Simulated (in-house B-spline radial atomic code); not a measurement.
**Po³⁺: excited configurations**

Aim: the energies of several excited configurations of Po³⁺ above a reference configuration, each from its own self-consistent run.

Program: in-house B-spline radial atomic code version 1. Level of theory: Dirac-Hartree-Fock, average of configuration, Fermi nucleus, basis-set limit. These are calculated values, not measurements, unless marked.

## (1) What is computed

* element: polonium (Z = 84)
* charge: +3
* electrons: 81
* configuration: [Xe] 4f14 5d10 6s2 6p1
* Hamiltonian: Dirac-Coulomb
* nucleus: Fermi, rms radius 5.563 fm

Outer shells as boxes (Hund's rule):

[Xe] 4f14 5d10 6s2 6p1
```
[Xe] core
4f [↑↓][↑↓][↑↓][↑↓][↑↓][↑↓][↑↓]
5d [↑↓][↑↓][↑↓][↑↓][↑↓]
6s [↑↓]
6p [↑ ][  ][  ]
```

The boxes draw the filling by Hund's rule, which heavy ions in jj coupling don't follow; these runs average over all states of the configuration.

The run's settings:

```ini
Z = 84
electrons = 81.0
configuration = [Xe] 4f14 5d10 6s2 6p1
hamiltonian = dirac
method = hf
spin_polarised = False
nucleus = fermi
rms_radius = 5.5628
mass_number = 209
atomic_mass = 208.982430361
speed_of_light = 137.035999084
```

The reference is known from an earlier run: -22229.043279 hartree in all. Up to eight levels, counted from the top:

| orbital | occupation | energy (eV) | <r> (bohr) |
| --- | --- | --- | --- |
| 5s1/2 | 2 | -226.23 | 0.8179 |
| 5p1/2 | 2 | -175.81 | 0.8686 |
| 5p3/2 | 4 | -147.92 | 0.9505 |
| 5d3/2 | 4 | -73.736 | 1.135 |
| 5d5/2 | 6 | -70.067 | 1.172 |
| 6s1/2 | 2 | -47.362 | 1.965 |
| 6p1/2 | 0.333333 | -36.899 | 2.245 |
| 6p3/2 | 0.666667 | -33.363 | 2.451 |

## (2) Run with [Xe] 4f14 5d8 6s2 6p1 6f1 7d1

Settings: those of step 1 with these lines changed.

```diff
@@ -2,3 +2,3 @@
 electrons = 81.0
-configuration = [Xe] 4f14 5d10 6s2 6p1
+configuration = [Xe] 4f14 5d8 6s2 6p1 6f1 7d1
 hamiltonian = dirac
```

The program writes no log. Results of the run, from its result record (rounded, main fields):

```text
{
  "status": "converged",
  "iterations": 9,
  "energy [hartree]": {"total": -22224.3859598, "kinetic": 26068.6597675, "nuclear": -56257.7315329, "coulomb": 8358.9971125, "exact_exchange": -394.311306881},
  "breit [hartree]": {"gaunt": 30.19777, "retardation": -3.2001, "frequency_dependence": -0.6363629},
  "qed [hartree]": {"self_energy": 23.1302, "uehling": -5.066142, "wichmann_kroll": 0.2408883},
  "total_with_corrections [hartree]": -22179.6851675,
  "orbitals [hartree, bohr; first row names the columns]": [
    ["name", "occ", "eps", "<r>"],
    ["1s1/2", 2.0, -3446.8764, 0.015539],
    ["2s1/2", 2.0, -629.48466, 0.064645],
    ["2p1/2", 2.0, -604.05993, 0.052985],
    ["2p3/2", 4.0, -513.65805, 0.062115],
    ["3s1/2", 2.0, -157.08012, 0.16786],
    ["3p1/2", 2.0, -145.64162, 0.15869],
    ["3p3/2", 4.0, -125.0806, 0.17521],
    ["3d3/2", 4.0, -106.61421, 0.15223],
    ["3d5/2", 6.0, -102.3106, 0.15722],
    ["4s1/2", 2.0, -39.615976, 0.36965],
    ["4p1/2", 2.0, -34.580916, 0.37056],
    ["4p3/2", 4.0, -29.413072, 0.40371],
    ["4d3/2", 4.0, -21.236422, 0.40699],
    ["4d5/2", 6.0, -20.262139, 0.41776],
    ["5s1/2", 2.0, -9.2326494, 0.81096],
    ["5p1/2", 2.0, -7.3400463, 0.85855],
    ["5p3/2", 4.0, -6.287859, 0.93631],
    ["4f5/2", 6.0, -9.5760174, 0.42381],
    ["4f7/2", 8.0, -9.3495262, 0.42961],
    ["5d3/2", 3.2, -3.5514263, 1.0939],
    ["5d5/2", 4.8, -3.408352, 1.1255],
    ["6s1/2", 2.0, -2.313126, 1.8189],
    ["6p1/2", 0.33333, -1.8683563, 2.0185],
    ["6p3/2", 0.66667, -1.6899278, 2.1802],
    ["6f5/2", 0.42857, -0.45049439, 5.2989],
    ["6f7/2", 0.57143, -0.44921099, 5.3222],
    ["7d3/2", 0.4, -0.47980248, 5.7822],
    ["7d5/2", 0.6, -0.47332866, 5.865]
  ],
  "sum_r [bohr^k]": {"-1": 669.8059, "1": 49.52592, "2": 107.8881},
  "energy_minus_base [hartree]": 4.65731878,
  "energy_minus_base_with_corrections [hartree]": 4.6592516
}
```

It took 1.7 s on 1 thread, shared host.

energy_minus_base is the energy less that of the reference run.

## (3) [Xe] 4f14 5d8 6s2 6p1 6g1 8s1

Settings: those of step 2 with these lines changed.

```diff
@@ -2,3 +2,3 @@
 electrons = 81.0
-configuration = [Xe] 4f14 5d8 6s2 6p1 6f1 7d1
+configuration = [Xe] 4f14 5d8 6s2 6p1 6g1 8s1
 hamiltonian = dirac
```

Results of the run:

```text
{
  "status": "converged",
  "iterations": 9,
  "energy [hartree]": {"total": -22224.169797, "kinetic": 26068.5687758, "nuclear": -56247.6480984, "coulomb": 8349.18539555, "exact_exchange": -394.275869966},
  "breit [hartree]": {"gaunt": 30.19828, "retardation": -3.200153, "frequency_dependence": -0.6363617},
  "qed [hartree]": {"self_energy": 23.13074, "uehling": -5.066254, "wichmann_kroll": 0.2408935},
  "total_with_corrections [hartree]": -22179.4681207,
  "orbitals [hartree, bohr; first row names the columns]": [
    ["name", "occ", "eps", "<r>"],
    ["1s1/2", 2.0, -3446.9989, 0.015539],
    ["2s1/2", 2.0, -629.60936, 0.064645],
    ["2p1/2", 2.0, -604.18406, 0.052985],
    ["2p3/2", 4.0, -513.78246, 0.062115],
    ["3s1/2", 2.0, -157.20602, 0.16786],
    ["3p1/2", 2.0, -145.76715, 0.15869],
    ["3p3/2", 4.0, -125.20614, 0.17521],
    ["3d3/2", 4.0, -106.73953, 0.15223],
    ["3d5/2", 6.0, -102.43595, 0.15722],
    ["4s1/2", 2.0, -39.7413, 0.36964],
    ["4p1/2", 2.0, -34.705718, 0.37056],
    ["4p3/2", 4.0, -29.537757, 0.40371],
    ["4d3/2", 4.0, -21.360845, 0.40699],
    ["4d5/2", 6.0, -20.386542, 0.41775],
    ["5s1/2", 2.0, -9.3567069, 0.81069],
    ["5p1/2", 2.0, -7.462435, 0.8583],
    ["5p3/2", 4.0, -6.4095411, 0.93594],
    ["4f5/2", 6.0, -9.700273, 0.4238],
    ["4f7/2", 8.0, -9.4737671, 0.42959],
    ["5d3/2", 3.2, -3.6699178, 1.0926],
    ["5d5/2", 4.8, -3.5264816, 1.1241],
    ["6s1/2", 2.0, -2.4227979, 1.8099],
    ["6p1/2", 0.33333, -1.9722689, 2.0088],
    ["6p3/2", 0.66667, -1.7910556, 2.169],
    ["6g7/2", 0.44444, -0.24033576, 9.9411],
    ["6g9/2", 0.55556, -0.24038486, 9.9377],
    ["8s1/2", 1.0, -0.51687443, 6.2366]
  ],
  "sum_r [bohr^k]": {"-1": 669.6859, "1": 54.51508, "2": 192.1642},
  "energy_minus_base [hartree]": 4.87348154,
  "energy_minus_base_with_corrections [hartree]": 4.87629843
}
```

It took 2 s on 1 thread, shared host.

## (4) Configuration [Xe] 4f13 5d10 6s1 6p2 7s1

Settings: those of step 3 with these lines changed.

```diff
@@ -2,3 +2,3 @@
 electrons = 81.0
-configuration = [Xe] 4f14 5d8 6s2 6p1 6g1 8s1
+configuration = [Xe] 4f13 5d10 6s1 6p2 7s1
 hamiltonian = dirac
```

Results of the run:

```text
{
  "status": "converged",
  "iterations": 13,
  "energy [hartree]": {"total": -22221.2729025, "kinetic": 26066.3910624, "nuclear": -56253.1218942, "coulomb": 8358.79227266, "exact_exchange": -393.334343369},
  "breit [hartree]": {"gaunt": 30.21091, "retardation": -3.202792, "frequency_dependence": -0.636815},
  "qed [hartree]": {"self_energy": 23.12972, "uehling": -5.065779, "wichmann_kroll": 0.2408729},
  "total_with_corrections [hartree]": -22176.5622389,
  "orbitals [hartree, bohr; first row names the columns]": [
    ["name", "occ", "eps", "<r>"],
    ["1s1/2", 2.0, -3446.9295, 0.015539],
    ["2s1/2", 2.0, -629.59452, 0.064649],
    ["2p1/2", 2.0, -604.15717, 0.052988],
    ["2p3/2", 4.0, -513.76765, 0.06212],
    ["3s1/2", 2.0, -157.28371, 0.16787],
    ["3p1/2", 2.0, -145.84033, 0.15869],
    ["3p3/2", 4.0, -125.28234, 0.1752],
    ["3d3/2", 4.0, -106.80368, 0.15221],
    ["3d5/2", 6.0, -102.50276, 0.1572],
    ["4s1/2", 2.0, -39.689869, 0.36877],
    ["4p1/2", 2.0, -34.650477, 0.36946],
    ["4p3/2", 4.0, -29.443465, 0.40225],
    ["4d3/2", 4.0, -21.249773, 0.40451],
    ["4d5/2", 6.0, -20.264576, 0.41506],
    ["5s1/2", 2.0, -8.9834506, 0.80768],
    ["5p1/2", 2.0, -7.1040963, 0.85294],
    ["5p3/2", 4.0, -6.0311097, 0.93008],
    ["4f5/2", 5.5714, -9.6234111, 0.41866],
    ["4f7/2", 7.4286, -9.3925526, 0.42419],
    ["5d3/2", 4.0, -3.2164357, 1.0905],
    ["5d5/2", 6.0, -3.0673021, 1.1235],
    ["6s1/2", 1.0, -1.9958333, 1.778],
    ["6p1/2", 0.66667, -1.5604567, 2.1053],
    ["6p3/2", 1.3333, -1.4031788, 2.2989],
    ["7s1/2", 1.0, -0.86674047, 4.0524]
  ],
  "sum_r [bohr^k]": {"-1": 669.751, "1": 44.54226, "2": 60.09263},
  "energy_minus_base [hartree]": 7.77037608,
  "energy_minus_base_with_corrections [hartree]": 7.78218021
}
```

Run time: 1.9 s. Hardware: 1 thread, shared host.

## (5) Configuration [Xe] 4f13 5d9 5f1 6s2 6p1 7p1

Settings: those of step 4 with these lines changed.

```diff
@@ -2,3 +2,3 @@
 electrons = 81.0
-configuration = [Xe] 4f13 5d10 6s1 6p2 7s1
+configuration = [Xe] 4f13 5d9 5f1 6s2 6p1 7p1
 hamiltonian = dirac
```

Results of the run:

```text
{
  "status": "converged",
  "iterations": 12,
  "energy [hartree]": {"total": -22219.4061798, "kinetic": 26065.1293814, "nuclear": -56231.5858988, "coulomb": 8339.66808679, "exact_exchange": -392.617749243},
  "breit [hartree]": {"gaunt": 30.20929, "retardation": -3.202396, "frequency_dependence": -0.6367519},
  "qed [hartree]": {"self_energy": 23.13314, "uehling": -5.066537, "wichmann_kroll": 0.2409073},
  "total_with_corrections [hartree]": -22174.6939736,
  "orbitals [hartree, bohr; first row names the columns]": [
    ["name", "occ", "eps", "<r>"],
    ["1s1/2", 2.0, -3447.2018, 0.015539],
    ["2s1/2", 2.0, -629.86974, 0.064648],
    ["2p1/2", 2.0, -604.43123, 0.052988],
    ["2p3/2", 4.0, -514.0412, 0.062119],
    ["3s1/2", 2.0, -157.54542, 0.16786],
    ["3p1/2", 2.0, -146.10091, 0.15869],
    ["3p3/2", 4.0, -125.54155, 0.17519],
    ["3d3/2", 4.0, -107.0644, 0.15221],
    ["3d5/2", 6.0, -102.76309, 0.1572],
    ["4s1/2", 2.0, -39.943033, 0.36871],
    ["4p1/2", 2.0, -34.899556, 0.36944],
    ["4p3/2", 4.0, -29.692262, 0.40221],
    ["4d3/2", 4.0, -21.495508, 0.40478],
    ["4d5/2", 6.0, -20.510249, 0.41536],
    ["5s1/2", 2.0, -9.1926504, 0.80357],
    ["5p1/2", 2.0, -7.288474, 0.84946],
    ["5p3/2", 4.0, -6.2041133, 0.92599],
    ["4f5/2", 5.5714, -9.8711967, 0.41823],
    ["4f7/2", 7.4286, -9.6403018, 0.42374],
    ["5d3/2", 3.6, -3.3976545, 1.0789],
    ["5d5/2", 5.4, -3.24671, 1.1109],
    ["5f5/2", 0.42857, -0.80265797, 2.24],
    ["5f7/2", 0.57143, -0.80092085, 2.2554],
    ["6s1/2", 2.0, -2.1133892, 1.8267],
    ["6p1/2", 0.33333, -1.6251472, 1.9593],
    ["6p3/2", 0.66667, -1.4562553, 2.1224],
    ["7p1/2", 0.33333, -0.72474072, 4.5468],
    ["7p3/2", 0.66667, -0.68603624, 4.8251]
  ],
  "sum_r [bohr^k]": {"-1": 669.4947, "1": 45.69033, "2": 68.303},
  "energy_minus_base [hartree]": 9.6370988,
  "energy_minus_base_with_corrections [hartree]": 9.6504455
}
```

It took 2.2 s on 1 thread, shared host.

## (6) [Xe] 4f14 5d9 6s2 7s1 8s1

Settings: those of step 5 with these lines changed.

```diff
@@ -2,3 +2,3 @@
 electrons = 81.0
-configuration = [Xe] 4f13 5d9 5f1 6s2 6p1 7p1
+configuration = [Xe] 4f14 5d9 6s2 7s1 8s1
 hamiltonian = dirac
```

Results of the run:

```text
{
  "status": "converged",
  "iterations": 12,
  "energy [hartree]": {"total": -22226.286051, "kinetic": 26070.3612107, "nuclear": -56284.7562736, "coulomb": 8383.4157803, "exact_exchange": -395.306768392},
  "breit [hartree]": {"gaunt": 30.1969, "retardation": -3.19996, "frequency_dependence": -0.6361365},
  "qed [hartree]": {"self_energy": 23.13015, "uehling": -5.0662, "wichmann_kroll": 0.2408903},
  "total_with_corrections [hartree]": -22181.5858788,
  "orbitals [hartree, bohr; first row names the columns]": [
    ["name", "occ", "eps", "<r>"],
    ["1s1/2", 2.0, -3446.5522, 0.015539],
    ["2s1/2", 2.0, -629.15445, 0.064645],
    ["2p1/2", 2.0, -603.72958, 0.052985],
    ["2p3/2", 4.0, -513.32741, 0.062115],
    ["3s1/2", 2.0, -156.75733, 0.16786],
    ["3p1/2", 2.0, -145.31735, 0.15869],
    ["3p3/2", 4.0, -124.75733, 0.17521],
    ["3d3/2", 4.0, -106.29081, 0.15223],
    ["3d5/2", 6.0, -101.98734, 0.15723],
    ["4s1/2", 2.0, -39.300578, 0.36967],
    ["4p1/2", 2.0, -34.265042, 0.3706],
    ["4p3/2", 4.0, -29.097624, 0.40377],
    ["4d3/2", 4.0, -20.924739, 0.40703],
    ["4d5/2", 6.0, -19.950479, 0.41781],
    ["5s1/2", 2.0, -8.9583624, 0.81416],
    ["5p1/2", 2.0, -7.0821324, 0.86363],
    ["5p3/2", 4.0, -6.0438484, 0.94309],
    ["4f5/2", 6.0, -9.2631292, 0.42422],
    ["4f7/2", 8.0, -9.0366891, 0.43003],
    ["5d3/2", 3.6, -3.3087325, 1.1086],
    ["5d5/2", 5.4, -3.1698458, 1.1423],
    ["6s1/2", 2.0, -2.1531373, 1.8488],
    ["7s1/2", 1.0, -0.83736126, 3.5387],
    ["8s1/2", 1.0, -0.50445152, 6.9657]
  ],
  "sum_r [bohr^k]": {"-1": 670.1276, "1": 48.12663, "2": 100.2652},
  "energy_minus_base [hartree]": 2.75722762,
  "energy_minus_base_with_corrections [hartree]": 2.75854025
}
```

It took 1.8 s on 1 thread, shared host.

## (7) All configurations in order

| net move | configuration | energy above the reference (eV) | with Breit, QED, recoil (eV) | largest <r> (bohr) |
| --- | --- | --- | --- | --- |
| 5d, 6p → 7s, 8s | [Xe] 4f14 5d9 6s2 7s1 8s1 | 75.028 | 75.064 | 6.97 |
| 2×5d → 6f, 7d | [Xe] 4f14 5d8 6s2 6p1 6f1 7d1 | 126.73 | 126.78 | 5.87 |
| 2×5d → 6g, 8s | [Xe] 4f14 5d8 6s2 6p1 6g1 8s1 | 132.61 | 132.69 | 9.94 |
| 4f, 6s → 6p, 7s | [Xe] 4f13 5d10 6s1 6p2 7s1 | 211.44 | 211.76 | 4.05 |
| 4f, 5d → 5f, 7p | [Xe] 4f13 5d9 5f1 6s2 6p1 7p1 | 262.24 | 262.60 | 4.83 |

The energies run from 75.028 eV (5d, 6p → 7s, 8s) to 262.24 eV (4f, 5d → 5f, 7p). 5 of them lie more than 2 % above the ionisation threshold that Koopmans' theorem gives (33.363 eV), where such states can decay by emitting an electron. Two partly filled shells share a symmetry and can mix in the average, which may lower the energy, for: 5d, 6p → 7s, 8s; 2×5d → 6f, 7d; 4f, 6s → 6p, 7s; 4f, 5d → 5f, 7p. These are averages over configurations, without correlation, not spectroscopic levels.
